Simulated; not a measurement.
# Nb2O5: the cell at several levels of theory, part 2 of 2

Plane waves.

## Step 3: Relaxation with r2SCAN

Start: the result of step 2.

Contents of input.yaml:

```yaml
crystal:
  lattice:
    - [6.4879291858, -1.9225506787, 0.0105029086]
    - [6.4879291858, 1.9225506787, 0.0105029086]
    - [-0.0522098701, 0.0, 4.0261742346]
  atoms:
    - { symbol: Nb, position: [0.8538445712, 0.8538445712, 0.9327668405] }
    - { symbol: Nb, position: [0.1461554288, 0.1461554288, 0.0672331595] }
    - { symbol: O, position: [0.8522374307, 0.8522374307, 0.4910422892] }
    - { symbol: O, position: [0.1477625693, 0.1477625693, 0.5089577108] }
    - { symbol: O, position: [0.0, 0.0, 0.0] }
    - { symbol: O, position: [0.6846275395, 0.6846275395, 0.0038140376] }
    - { symbol: O, position: [0.3153724605, 0.3153724605, 0.9961859624] }
kpoints:
  mp_grid: { grid: [6, 6, 6] }
hamiltonian:
  xc: r2scan
scf:
  occupations: { method: fermi_dirac, width: 0.02 }
relax:
  f_tol: 0.005
  cell: {}
```

On the command line:

```console
dft run input.yaml --threads 4 --pin off --max-ram 5529MiB --backend cpu --events-out ev --progress --plain --runs-dir out
```

The program printed:

```text
Warning: RAYON_NUM_THREADS=4 ignored (pool sized by the plan → 4); use --threads N
Engine: dft, aarch64-unknown-linux-gnu
Pseudopotentials: kind: paw
Pseudopotential: Nb, paw, valence charge 13, recommended cutoff 500 eV (meta_gga), Nb.paw
Pseudopotential: O, paw, valence charge 6, recommended cutoff 500 eV (meta_gga), O.paw
Functional definition: r2SCAN
  parameter k0 = 0.174
  parameter k1 = 0.065
  parameter a1 = 4.9479
  exchange = r2scan_x(k0 = k0, k1 = k1, a1 = a1)
  correlation = r2scan_c
Crystal: 7 atoms, lattice volume = 100.442 Å³
Basis set: ecut = 500 eV, 2555 PW (Γ), exchange–correlation on 200×200×120 points (64 copies of the dense FFT grid, shifted against one another)
Bands: 35, of which v1, the nominal top of the filled ones, is band 28 counted from 1 (27 counted from 0)
Symmetry: 4 space group operations
Space group: C2/m (ITA 12), of the structure as read, at distance tolerance 4.6e-5 Å
k-points: 68 of 216
Non-local potential: Nb, projectors of the file, l = 0: 3, l = 1: 2, l = 2: 2, l = 3: 1
Non-local potential: O, projectors of the file, l = 0: 2, l = 1: 2, l = 2: 1
PAW form: soft (Blöchl's): semilocal exchange-correlation on the pseudo side does not see the compensation charge
PAW frozen core: Nb, regenerated for the run's functional (the file was generated under x = pbe(κ = 0.804, μ = 0.2195149727645171), c = pbe(β = 0.06672455060314922))
PAW frozen core: O, regenerated for the run's functional (the file was generated under x = pbe(κ = 0.804, μ = 0.2195149727645171), c = pbe(β = 0.06672455060314922))
PAW one-centre angular grid: Nb, 590 points (default); XC on 160 Gauss nodes
PAW one-centre angular grid: O, 302 points (default); XC on 160 Gauss nodes
Initial density: superposition of atomic densities (neutral atoms: chi_scale 0, normalization atom), corrected by the library's trained network
Initial wavefunctions: pseudopotential atomic-orbital guess
Functional: x = r2scan, c = r2scan; τ floored in thin density (d = 2e-4 eV/Å³)
SCF iter   1: F=—  HF=-11977.326854 eV  |F-HF|=—  |Δ(HF+E_count)|=         —  Δρ=1.66e-2  dr2=3.73e-1  dr2_τ=5.07e-1  ethr=1.77e-3  ⟨swp⟩=6.1  Hψ=9415  notcnv=0
preconditioner: auto → Resta (q_TF=auto, 2.475 Å⁻¹)  ε∞=5.1  [insulator: Δε(μ)=3.089 eV  Ē_g=11.578 eV  σ=0.020 eV  W_gap=1.00  n_scr=28 (ndim 8)  ℏωp=23.4 eV  f_vac=0.164  D(μ)=0.00/eV (n_scr^D=0)  ε∞_Penn≈5.1]
SCF iter   2: F=—  HF=-11977.315179 eV  |F-HF|=—  |Δ(HF+E_count)|=   1.17e-2  Δρ=8.40e-3  dr2=2.86e-2  dr2_τ=2.45e-2  ethr=6.66e-4  ⟨swp⟩=2.7  Hψ=4544  notcnv=0  defer=87
SCF iter   3: F=—  HF=-11977.311890 eV  |F-HF|=—  |Δ(HF+E_count)|=   3.29e-3  Δρ=3.22e-3  dr2=6.67e-3  dr2_τ=6.39e-4  ethr=5.11e-5  ⟨swp⟩=2.0  Hψ=3918  notcnv=0  defer=19
automatic band count: iteration 3 solves 34 bands in place of 35: the levels show a gap, and the empty bands left out lie too high to hold charge; the band table lists the bands solved (type scf.n_extra_bands for more)
SCF iter   4: F=—  HF=-11977.311482 eV  |F-HF|=—  |Δ(HF+E_count)|=   4.07e-4  Δρ=1.33e-3  dr2=1.20e-3  dr2_τ=1.65e-4  ethr=1.19e-5  ⟨swp⟩=2.5  Hψ=4087  notcnv=0  defer=19
SCF iter   5: F=—  HF=-11977.311443 eV  |F-HF|=—  |Δ(HF+E_count)|=   3.91e-5  Δρ=3.23e-4  dr2=8.62e-5  dr2_τ=1.27e-5  ethr=2.14e-6  ⟨swp⟩=2.0  Hψ=3389  notcnv=0  defer=19
SCF iter   6: F=—  HF=-11977.311628 eV  |F-HF|=—  |Δ(HF+E_count)|=   1.84e-4  Δρ=9.48e-5  dr2=1.42e-5  dr2_τ=1.22e-6  ethr=1.54e-7  ⟨swp⟩=2.8  Hψ=4317  notcnv=0  defer=19
SCF iter   7: F=—  HF=-11977.311631 eV  |F-HF|=—  |Δ(HF+E_count)|=   3.36e-6  Δρ=6.04e-5  dr2=3.80e-6  dr2_τ=4.33e-7  ethr=2.54e-8  ⟨swp⟩=2.0  Hψ=3490  notcnv=0  defer=19
SCF iter   8: F=—  HF=-11977.311631 eV  |F-HF|=—  |Δ(HF+E_count)|=   3.21e-7  Δρ=1.81e-5  dr2=4.34e-7  dr2_τ=5.68e-8  ethr=6.78e-9  ⟨swp⟩=2.0  Hψ=3600  notcnv=0  defer=19
SCF iter   9: F=-11977.311632 eV  HF=-11977.311632 eV  |F-HF|=7.06e-8  |Δ(HF+E_count)|=   2.48e-7  Δρ=4.16e-6  dr2=3.26e-8  dr2_τ=1.56e-9  ethr=1.79e-10  ⟨swp⟩=4.1  Hψ=7751  notcnv=0
SCF 1 converged in 9 iterations: F = -11977.311632 eV  dr2 = 3.26e-8
relax step   1: F+E_penalty+E_count = -11977.31163161 eV  Δ(F+E_penalty+E_count) = +0.000e0 eV  max|allowed force component| = 2.342e-1 eV/Å  Δτ_max = 0.0000 Å  P = -3.861 GPa  Ω = 100.442 Å³  (9 SCF iters, dr2 threshold 1.00e-7 eV, accepted)
Crystal: 7 atoms, lattice volume = 98.040 Å³
Basis set: ecut = 500 eV, 2471 PW (Γ), exchange–correlation on 200×200×120 points (64 copies of the dense FFT grid, shifted against one another)
Initial density: handed on by an earlier stage of this run
Initial wavefunctions: those handed on with the density
iter 1 solved again at ethr=3.20e-5 eV; its pass at ethr=3.10e-3 eV (dr2=1.79e-2 eV) is discarded
SCF iter   1: F=—  HF=-11977.311670 eV  |F-HF|=—  |Δ(HF+E_count)|=         —  Δρ=5.20e-3  dr2=1.87e-2  dr2_τ=9.59e-2  ethr=3.20e-5  ⟨swp⟩=1.6  Hψ=12562  notcnv=0
automatic band count: iteration 1 solves 32 bands in place of 35: the levels show a gap, and the empty bands left out lie too high to hold charge; the band table lists the bands solved (type scf.n_extra_bands for more)
preconditioner: auto → Resta (q_TF=auto, 2.485 Å⁻¹)  ε∞=5.8  [insulator: Δε(μ)=2.811 eV  Ē_g=10.813 eV  σ=0.020 eV  W_gap=1.00  n_scr=26 (ndim 8)  ℏωp=23.7 eV  f_vac=0.158  D(μ)=0.00/eV (n_scr^D=0)  ε∞_Penn≈5.8]
SCF iter   2: F=—  HF=-11977.337630 eV  |F-HF|=—  |Δ(HF+E_count)|=   2.60e-2  Δρ=2.10e-3  dr2=2.70e-3  dr2_τ=7.98e-4  ethr=3.20e-5  ⟨swp⟩=2.1  Hψ=3838  notcnv=0
SCF iter   3: F=—  HF=-11977.337862 eV  |F-HF|=—  |Δ(HF+E_count)|=   2.32e-4  Δρ=1.10e-3  dr2=8.96e-4  dr2_τ=8.45e-5  ethr=4.83e-6  ⟨swp⟩=2.5  Hψ=3433  notcnv=0
SCF iter   4: F=—  HF=-11977.337917 eV  |F-HF|=—  |Δ(HF+E_count)|=   5.54e-5  Δρ=3.23e-4  dr2=1.05e-4  dr2_τ=1.38e-5  ethr=1.60e-6  ⟨swp⟩=2.0  Hψ=3336  notcnv=0
SCF iter   5: F=—  HF=-11977.338060 eV  |F-HF|=—  |Δ(HF+E_count)|=   1.43e-4  Δρ=1.32e-4  dr2=2.18e-5  dr2_τ=1.76e-6  ethr=1.87e-7  ⟨swp⟩=2.0  Hψ=3519  notcnv=0
SCF iter   6: F=—  HF=-11977.338071 eV  |F-HF|=—  |Δ(HF+E_count)|=   1.06e-5  Δρ=4.64e-5  dr2=4.00e-6  dr2_τ=2.53e-7  ethr=3.88e-8  ⟨swp⟩=2.1  Hψ=3227  notcnv=0
SCF iter   7: F=—  HF=-11977.338074 eV  |F-HF|=—  |Δ(HF+E_count)|=   3.35e-6  Δρ=2.81e-5  dr2=9.10e-7  dr2_τ=8.52e-8  ethr=7.14e-9  ⟨swp⟩=2.0  Hψ=3460  notcnv=0
SCF iter   8: F=-11977.338074 eV  HF=-11977.338074 eV  |F-HF|=5.91e-8  |Δ(HF+E_count)|=   3.72e-7  Δρ=1.64e-5  dr2=2.44e-7  dr2_τ=2.92e-8  ethr=1.25e-9  ⟨swp⟩=4.3  Hψ=7487  notcnv=0
SCF 2 converged in 8 iterations: F = -11977.338074 eV  dr2 = 2.44e-7
relax step   2: F+E_penalty+E_count = -11977.33807435 eV  Δ(F+E_penalty+E_count) = -2.644e-2 eV  max|allowed force component| = 1.172e-1 eV/Å  Δτ_max = 0.0229 Å  P = +0.474 GPa  Ω = 98.040 Å³  energy of the carried Pulay correction = +1.333e-3 eV  (8 SCF iters, dr2 threshold 7.00e-7 eV, accepted)
Crystal: 7 atoms, lattice volume = 98.287 Å³
Basis set: ecut = 500 eV, 2475 PW (Γ), exchange–correlation on 200×200×120 points (64 copies of the dense FFT grid, shifted against one another)
iter 1 solved again at ethr=8.63e-7 eV; its pass at ethr=3.10e-3 eV (dr2=4.83e-4 eV) is discarded
SCF iter   1: F=—  HF=-11977.337027 eV  |F-HF|=—  |Δ(HF+E_count)|=         —  Δρ=9.51e-4  dr2=4.15e-4  dr2_τ=5.61e-3  ethr=8.63e-7  ⟨swp⟩=2.0  Hψ=12320  notcnv=0
automatic band count: iteration 1 solves 32 bands in place of 35: the levels show a gap, and the empty bands left out lie too high to hold charge; the band table lists the bands solved (type scf.n_extra_bands for more)
preconditioner: auto → Resta (q_TF=auto, 2.484 Å⁻¹)  ε∞=5.8  [insulator: Δε(μ)=2.767 eV  Ē_g=10.766 eV  σ=0.020 eV  W_gap=1.00  n_scr=26 (ndim 8)  ℏωp=23.7 eV  f_vac=0.162  D(μ)=0.00/eV (n_scr^D=0)  ε∞_Penn≈5.8]
SCF iter   2: F=—  HF=-11977.338578 eV  |F-HF|=—  |Δ(HF+E_count)|=   1.55e-3  Δρ=4.89e-4  dr2=1.03e-4  dr2_τ=2.24e-5  ethr=7.41e-7  ⟨swp⟩=2.0  Hψ=4117  notcnv=0
SCF iter   3: F=—  HF=-11977.338603 eV  |F-HF|=—  |Δ(HF+E_count)|=   2.48e-5  Δρ=1.77e-4  dr2=2.12e-5  dr2_τ=4.19e-6  ethr=1.84e-7  ⟨swp⟩=2.6  Hψ=4130  notcnv=0
SCF iter   4: F=—  HF=-11977.338605 eV  |F-HF|=—  |Δ(HF+E_count)|=   2.73e-6  Δρ=4.72e-5  dr2=1.78e-6  dr2_τ=2.20e-7  ethr=3.78e-8  ⟨swp⟩=2.0  Hψ=3338  notcnv=0
SCF iter   5: F=-11977.338606 eV  HF=-11977.338606 eV  |F-HF|=3.19e-8  |Δ(HF+E_count)|=   3.79e-7  Δρ=1.80e-5  dr2=3.92e-7  dr2_τ=3.83e-8  ethr=1.25e-9  ⟨swp⟩=4.5  Hψ=7665  notcnv=0
SCF 3 converged in 5 iterations: F = -11977.338606 eV  dr2 = 3.92e-7
relax step   3: F+E_penalty+E_count = -11977.33860573 eV  Δ(F+E_penalty+E_count) = -5.314e-4 eV  max|allowed force component| = 6.136e-2 eV/Å  Δτ_max = 0.0050 Å  P = +0.019 GPa  Ω = 98.287 Å³  energy of the carried Pulay correction = +1.195e-3 eV  (5 SCF iters, dr2 threshold 7.00e-7 eV, accepted)
Crystal: 7 atoms, lattice volume = 98.198 Å³
Basis set: ecut = 500 eV, 2481 PW (Γ), exchange–correlation on 200×200×120 points (64 copies of the dense FFT grid, shifted against one another)
iter 1 solved again at ethr=3.34e-6 eV; its pass at ethr=3.10e-3 eV (dr2=1.87e-3 eV) is discarded
SCF iter   1: F=—  HF=-11977.328107 eV  |F-HF|=—  |Δ(HF+E_count)|=         —  Δρ=1.60e-3  dr2=1.81e-3  dr2_τ=2.74e-2  ethr=3.34e-6  ⟨swp⟩=2.1  Hψ=12441  notcnv=0
automatic band count: iteration 1 solves 32 bands in place of 35: the levels show a gap, and the empty bands left out lie too high to hold charge; the band table lists the bands solved (type scf.n_extra_bands for more)
preconditioner: auto → Resta (q_TF=auto, 2.485 Å⁻¹)  ε∞=5.9  [insulator: Δε(μ)=2.726 eV  Ē_g=10.753 eV  σ=0.020 eV  W_gap=1.00  n_scr=26 (ndim 8)  ℏωp=23.7 eV  f_vac=0.162  D(μ)=0.00/eV (n_scr^D=0)  ε∞_Penn≈5.9]
SCF iter   2: F=—  HF=-11977.338672 eV  |F-HF|=—  |Δ(HF+E_count)|=   1.06e-2  Δρ=1.07e-3  dr2=4.30e-4  dr2_τ=1.47e-4  ethr=3.22e-6  ⟨swp⟩=2.0  Hψ=4353  notcnv=0
SCF iter   3: F=—  HF=-11977.338717 eV  |F-HF|=—  |Δ(HF+E_count)|=   4.51e-5  Δρ=5.28e-4  dr2=1.12e-4  dr2_τ=2.79e-5  ethr=7.67e-7  ⟨swp⟩=2.0  Hψ=3340  notcnv=0
SCF iter   4: F=—  HF=-11977.338897 eV  |F-HF|=—  |Δ(HF+E_count)|=   1.80e-4  Δρ=2.22e-4  dr2=2.26e-5  dr2_τ=4.37e-6  ethr=1.99e-7  ⟨swp⟩=2.0  Hψ=4079  notcnv=0
SCF iter   5: F=—  HF=-11977.338904 eV  |F-HF|=—  |Δ(HF+E_count)|=   6.59e-6  Δρ=4.58e-5  dr2=1.82e-6  dr2_τ=1.26e-7  ethr=4.03e-8  ⟨swp⟩=2.7  Hψ=3860  notcnv=0
SCF iter   6: F=—  HF=-11977.338904 eV  |F-HF|=—  |Δ(HF+E_count)|=   2.90e-7  Δρ=1.74e-5  dr2=3.25e-7  dr2_τ=3.30e-8  ethr=3.25e-9  ⟨swp⟩=2.6  Hψ=3941  notcnv=0
SCF iter   7: F=-11977.338904 eV  HF=-11977.338904 eV  |F-HF|=4.04e-9  |Δ(HF+E_count)|=   2.71e-8  Δρ=5.48e-6  dr2=2.31e-8  dr2_τ=3.57e-9  ethr=4.20e-10  ⟨swp⟩=4.1  Hψ=7613  notcnv=0
SCF 4 converged in 7 iterations: F = -11977.338904 eV  dr2 = 2.31e-8
relax step   4: F+E_penalty+E_count = -11977.33890387 eV  Δ(F+E_penalty+E_count) = -2.981e-4 eV  max|allowed force component| = 5.930e-2 eV/Å  Δτ_max = 0.0125 Å  P = -0.141 GPa  Ω = 98.198 Å³  energy of the carried Pulay correction = +1.245e-3 eV  (7 SCF iters, dr2 threshold 2.35e-7 eV, accepted)
Crystal: 7 atoms, lattice volume = 98.182 Å³
Basis set: ecut = 500 eV, 2473 PW (Γ), exchange–correlation on 200×200×120 points (64 copies of the dense FFT grid, shifted against one another)
iter 1 solved again at ethr=3.26e-7 eV; its pass at ethr=3.10e-3 eV (dr2=1.83e-4 eV) is discarded
SCF iter   1: F=—  HF=-11977.337796 eV  |F-HF|=—  |Δ(HF+E_count)|=         —  Δρ=5.75e-4  dr2=1.77e-4  dr2_τ=3.87e-3  ethr=3.26e-7  ⟨swp⟩=2.1  Hψ=12268  notcnv=0
automatic band count: iteration 1 solves 32 bands in place of 35: the levels show a gap, and the empty bands left out lie too high to hold charge; the band table lists the bands solved (type scf.n_extra_bands for more)
preconditioner: auto → Resta (q_TF=auto, 2.485 Å⁻¹)  ε∞=5.9  [insulator: Δε(μ)=2.730 eV  Ē_g=10.752 eV  σ=0.020 eV  W_gap=1.00  n_scr=26 (ndim 8)  ℏωp=23.7 eV  f_vac=0.162  D(μ)=0.00/eV (n_scr^D=0)  ε∞_Penn≈5.9]
SCF iter   2: F=—  HF=-11977.339115 eV  |F-HF|=—  |Δ(HF+E_count)|=   1.32e-3  Δρ=3.89e-4  dr2=5.85e-5  dr2_τ=1.41e-5  ethr=3.17e-7  ⟨swp⟩=2.0  Hψ=4080  notcnv=0
SCF iter   3: F=—  HF=-11977.339124 eV  |F-HF|=—  |Δ(HF+E_count)|=   9.01e-6  Δρ=1.75e-4  dr2=1.65e-5  dr2_τ=3.45e-6  ethr=1.04e-7  ⟨swp⟩=2.0  Hψ=3339  notcnv=0
SCF iter   4: F=—  HF=-11977.339129 eV  |F-HF|=—  |Δ(HF+E_count)|=   4.23e-6  Δρ=2.36e-5  dr2=6.37e-7  dr2_τ=8.67e-8  ethr=2.95e-8  ⟨swp⟩=2.9  Hψ=4017  notcnv=0
SCF iter   5: F=-11977.339129 eV  HF=-11977.339129 eV  |F-HF|=2.09e-8  |Δ(HF+E_count)|=   1.85e-7  Δρ=8.03e-6  dr2=9.20e-8  dr2_τ=5.61e-9  ethr=4.94e-10  ⟨swp⟩=4.1  Hψ=7569  notcnv=0
SCF 5 converged in 5 iterations: F = -11977.339129 eV  dr2 = 9.20e-8
relax step   5: F+E_penalty+E_count = -11977.33912889 eV  Δ(F+E_penalty+E_count) = -2.250e-4 eV  max|allowed force component| = 7.060e-3 eV/Å  Δτ_max = 0.0045 Å  P = -0.017 GPa  Ω = 98.182 Å³  energy of the carried Pulay correction = +1.253e-3 eV  (5 SCF iters, dr2 threshold 2.77e-7 eV, accepted)
Crystal: 7 atoms, lattice volume = 98.178 Å³
iter 1 solved again at ethr=2.82e-9 eV; its pass at ethr=3.10e-3 eV (dr2=1.58e-6 eV) is discarded
SCF iter   1: F=—  HF=-11977.339131 eV  |F-HF|=—  |Δ(HF+E_count)|=         —  Δρ=4.92e-5  dr2=1.50e-6  dr2_τ=2.22e-5  ethr=2.82e-9  ⟨swp⟩=3.4  Hψ=13334  notcnv=0
automatic band count: iteration 1 solves 32 bands in place of 35: the levels show a gap, and the empty bands left out lie too high to hold charge; the band table lists the bands solved (type scf.n_extra_bands for more)
preconditioner: auto → Resta (q_TF=auto, 2.485 Å⁻¹)  ε∞=5.9  [insulator: Δε(μ)=2.735 eV  Ē_g=10.756 eV  σ=0.020 eV  W_gap=1.00  n_scr=26 (ndim 8)  ℏωp=23.7 eV  f_vac=0.162  D(μ)=0.00/eV (n_scr^D=0)  ε∞_Penn≈5.9]
SCF iter   2: F=—  HF=-11977.339136 eV  |F-HF|=—  |Δ(HF+E_count)|=   4.87e-6  Δρ=2.62e-5  dr2=3.54e-7  dr2_τ=7.53e-8  ethr=2.67e-9  ⟨swp⟩=2.0  Hψ=4080  notcnv=0
SCF iter   3: F=—  HF=-11977.339136 eV  |F-HF|=—  |Δ(HF+E_count)|=   2.25e-8  Δρ=1.25e-5  dr2=1.12e-7  dr2_τ=1.34e-8  ethr=6.33e-10  ⟨swp⟩=2.0  Hψ=3335  notcnv=0
SCF iter   4: F=—  HF=-11977.339136 eV  |F-HF|=—  |Δ(HF+E_count)|=   2.10e-8  Δρ=3.56e-6  dr2=1.34e-8  dr2_τ=2.16e-9  ethr=2.00e-10  ⟨swp⟩=2.1  Hψ=3239  notcnv=0
SCF iter   5: F=-11977.339136 eV  HF=-11977.339136 eV  |F-HF|=3.71e-10  |Δ(HF+E_count)|=   2.94e-9  Δρ=1.81e-6  dr2=3.04e-9  dr2_τ=3.78e-10  ethr=5.56e-12  ⟨swp⟩=5.0  Hψ=8386  notcnv=0
SCF 6 converged in 5 iterations: F = -11977.339136 eV  dr2 = 3.04e-9
relax step   6: F+E_penalty+E_count = -11977.33913556 eV  Δ(F+E_penalty+E_count) = -6.670e-6 eV  max|allowed force component| = 1.768e-3 eV/Å  Δτ_max = 0.0003 Å  P = +0.000 GPa  Ω = 98.178 Å³  energy of the carried Pulay correction = +1.255e-3 eV  (5 SCF iters, dr2 threshold 3.12e-9 eV, accepted)
Initial wavefunctions: pseudopotential atomic-orbital guess (no wavefunctions were taken with the density)
iter 1 solved again at ethr=5.32e-8 eV; its pass at ethr=3.10e-3 eV (dr2=2.98e-5 eV) is discarded
SCF iter   1: F=—  HF=-11977.337714 eV  |F-HF|=—  |Δ(HF+E_count)|=         —  Δρ=7.60e-5  dr2=5.62e-7  dr2_τ=3.71e-6  ethr=5.32e-8  ⟨swp⟩=3.6  Hψ=16679  notcnv=0
preconditioner: auto → Resta (q_TF=auto, 2.485 Å⁻¹)  ε∞=5.3  [insulator: Δε(μ)=2.735 eV  Ē_g=11.446 eV  σ=0.020 eV  W_gap=1.00  n_scr=26 (ndim 8)  ℏωp=23.7 eV  f_vac=0.162  D(μ)=0.00/eV (n_scr^D=0)  ε∞_Penn≈5.3]
SCF iter   2: F=—  HF=-11977.337850 eV  |F-HF|=—  |Δ(HF+E_count)|=   1.36e-4  Δρ=3.99e-5  dr2=1.67e-7  dr2_τ=1.87e-7  ethr=1.00e-9  ⟨swp⟩=2.0  Hψ=3737  notcnv=0
SCF iter   3: F=—  HF=-11977.337850 eV  |F-HF|=—  |Δ(HF+E_count)|=   2.86e-7  Δρ=9.20e-6  dr2=7.01e-8  dr2_τ=1.45e-8  ethr=2.98e-10  ⟨swp⟩=2.0  Hψ=3733  notcnv=0
SCF iter   4: F=—  HF=-11977.337850 eV  |F-HF|=—  |Δ(HF+E_count)|=   1.29e-8  Δρ=1.30e-6  dr2=1.19e-9  dr2_τ=2.21e-10  ethr=1.25e-10  ⟨swp⟩=2.4  Hψ=3714  notcnv=0
SCF iter   5: F=—  HF=-11977.337850 eV  |F-HF|=—  |Δ(HF+E_count)|=  3.82e-10  Δρ=5.18e-7  dr2=1.90e-10  dr2_τ=4.45e-11  ethr=2.12e-12  ⟨swp⟩=2.0  Hψ=3738  notcnv=0
SCF iter   6: F=-11977.337850 eV  HF=-11977.337850 eV  |F-HF|=1.27e-11  |Δ(HF+E_count)|=    0.00e0  Δρ=1.77e-7  dr2=3.49e-11  dr2_τ=5.30e-12  ethr=1.00e-12  ⟨swp⟩=4.0  Hψ=7820  notcnv=0
SCF 7 converged in 6 iterations: F = -11977.337850 eV  dr2 = 3.49e-11
relax step   7: F+E_penalty+E_count = -11977.33785037 eV  Δ(F+E_penalty+E_count) = +1.285e-3 eV  max|allowed force component| = 1.841e-3 eV/Å  Δτ_max = 0.0000 Å  P = +0.010 GPa  Ω = 98.178 Å³  stress off target by 1.47e-2 GPa  SCF on the basis re-selected at this cell (its energy is not comparable with the rows above)  (6 SCF iters)
basis re-selected at this cell: Δ(F+E_penalty+E_count) = +1.285e-3 eV, ΔP = +0.010 GPa vs the last step (what re-selecting the basis moved, of the pressure what is left beyond the Pulay correction that the steps carried, after the strain that the cell walked since its last selection, with what the two solves' SCF thresholds leave and, on support functions, any second-order correction that the steps lacked; it is no measure of the basis error at this ecutwfc). This SCF's stress stands 1.47e-2 GPa from its target on what of the cell is left free (relax.cell.stress_tol is 5.00e-2 GPa) and its largest allowed force component is 1.84e-3 eV/Å (relax.f_tol is 5.00e-3 eV/Å): within both
SCF converged after 6 iterations
Free energy (F): -11977.337850 eV
Harris-Foulkes:  -11977.337850 eV  (|F-HF|=1.27e-11)
Internal energy: -11977.337850 eV  (E = F + TS)
E sigma→0 (E₀):  -11977.337850 eV
Fermi energy:    7.327825 eV
--- Per-component energies (eV) ---
  E_band       = -532.996363
  E_kinetic    = 1665.230800
  E_local      = -4724.893201  (includes V_loc(G=0)·N_el)
  E_nonlocal   = 464.793728
  E_hartree    = 1697.523238
  E_xc         = -705.720650
  E_vxc        = -1000.937647  (∫ρ·V_xc dr)
  E_paw        = -6976.745632  (= ΣΔE_a)
  E_vpaw       = -396.187845  (= ΣTr[D̂ρ^β])
  E_aug_tail   = 0.005277  (compensation charges beyond the density's cutoff)
  E_vtau       = 63.946120  (kinetic-family band-sum trace: ∫τ·v_τ [+ j·A + Jᵃ·Aᵃ] dr)
  E_ewald      = -3396.986844
  E_core_change = -0.544566  (= ΣΔE_core)
  E_smearing   = -0.000000  (= −TS)
  E_closure    = -0.000000  (closes the sum)
  Σ components = -11977.337850   (vs F -11977.337850, Δ=0.00e0)
--- Forces (eV/Å), atoms counted from 1 ---
  atom   1  Nb    -0.00184139    -0.00000000     0.00059534
  atom   2  Nb     0.00184139     0.00000000    -0.00059534
  atom   3  O     -0.00000843    -0.00000000    -0.00040996
  atom   4  O      0.00000843     0.00000000     0.00040996
  atom   5  O      0.00000000     0.00000000     0.00000000
  atom   6  O     -0.00025114     0.00000000     0.00020524
  atom   7  O      0.00025114    -0.00000000    -0.00020524
  max |Σ_I F_I| component: 2.17e-19 eV/Å
--- Stress (GPa, compression-positive) ---
        0.013454       0.000000      -0.001136
        0.000000       0.004196       0.000000
       -0.001134       0.000000       0.013640
  P = ⅓ Tr σ = 0.0104 GPa (0.104 kbar)
--- Relaxed structure (6 steps of the walk, 6 accepted, 1 SCFs on fresh bases) ---
  F+E_penalty+E_count = -11977.33785037 eV   max|allowed force component| = 1.841e-3 eV/Å   (the final SCF, on the basis selected at the relaxed cell)
  cell:  # Å, volume = 98.1782 Å³
    - [6.447296725362618, -1.9119269986520493, 0.007666332260466601]
    - [6.447296725362618, 1.9119269986520493, 0.007666332260466587]
    - [-0.053572072176549246, -1.4627560837367875e-17, 3.9822564495756607]
  atoms:
    - { symbol: Nb, position: [0.8536493290047579, 0.8536493290047579, 0.9334856658201864] }
    - { symbol: Nb, position: [0.14635067099524204, 0.14635067099524204, 0.06651433417981334] }
    - { symbol: O, position: [0.851222686233145, 0.851222686233145, 0.48793609692387374] }
    - { symbol: O, position: [0.14877731376685502, 0.14877731376685502, 0.5120639030761257] }
    - { symbol: O, position: [-3.735652045950414e-21, -3.7356520459504996e-21, -3.8450286847103216e-20] }
    - { symbol: O, position: [0.6847881259053726, 0.6847881259053726, 0.0039929753965996] }
    - { symbol: O, position: [0.31521187409462725, 0.31521187409462725, 0.9960070246033996] }
```

It took 48 s on 4 threads of Arm Neoverse V1, shared host; peak memory 0.9 GiB.

Step by step:

```csv
step,energy change (meV/atom),largest force (eV/Å),pressure (GPa),volume (Å³/atom)
1,0.0,0.2342,-3.86,14.349
2,-3.8,0.1172,0.47,14.006
3,-3.9,0.0614,0.02,14.041
4,-3.9,0.0593,-0.14,14.028
5,-3.9,0.0071,-0.02,14.026
6,-3.9,0.0018,0.00,14.025
7,-3.7,0.0018,0.01,14.025
```

Step 7 solves the same cell on a plane-wave basis chosen anew, so the energy can jump there without a move.

The table lists every geometry solved, with passes on a fresh basis, whose energies don't compare exactly with the rows above.

|  | before | after | change |
| --- | --- | --- | --- |
| a (Å) | 12.976 | 12.895 | -0.63 % |
| b (Å) | 3.845 | 3.824 | -0.55 % |
| c (Å) | 4.027 | 3.983 | -1.09 % |
| β (°) | 90.650 | 90.703 | +0.06 % |
| volume (Å³/atom) | 14.349 | 14.025 | -2.25 % |
| shortest distance (Å) | 1.778 | 1.774 | -0.23 % |
| space group | C2/m | C2/m | same |

## Step 4: All levels compared

What follows sums up all 2 parts.

```
 level   a (Å)  b (Å)  c (Å)   β (°)  volume (Å³/atom)  space group  SCF geometries
   PBE  12.976  3.845  4.027  90.650            14.349         C2/m               7
r2SCAN  12.895  3.824  3.983  90.703            14.025         C2/m               7
```

In words: The first relaxation changed the volume by -0.4 % from the start. The volume runs from r2SCAN (least) to PBE (most), a spread of 2.3 %, or 0.8 % in length if all axes shared it alike.
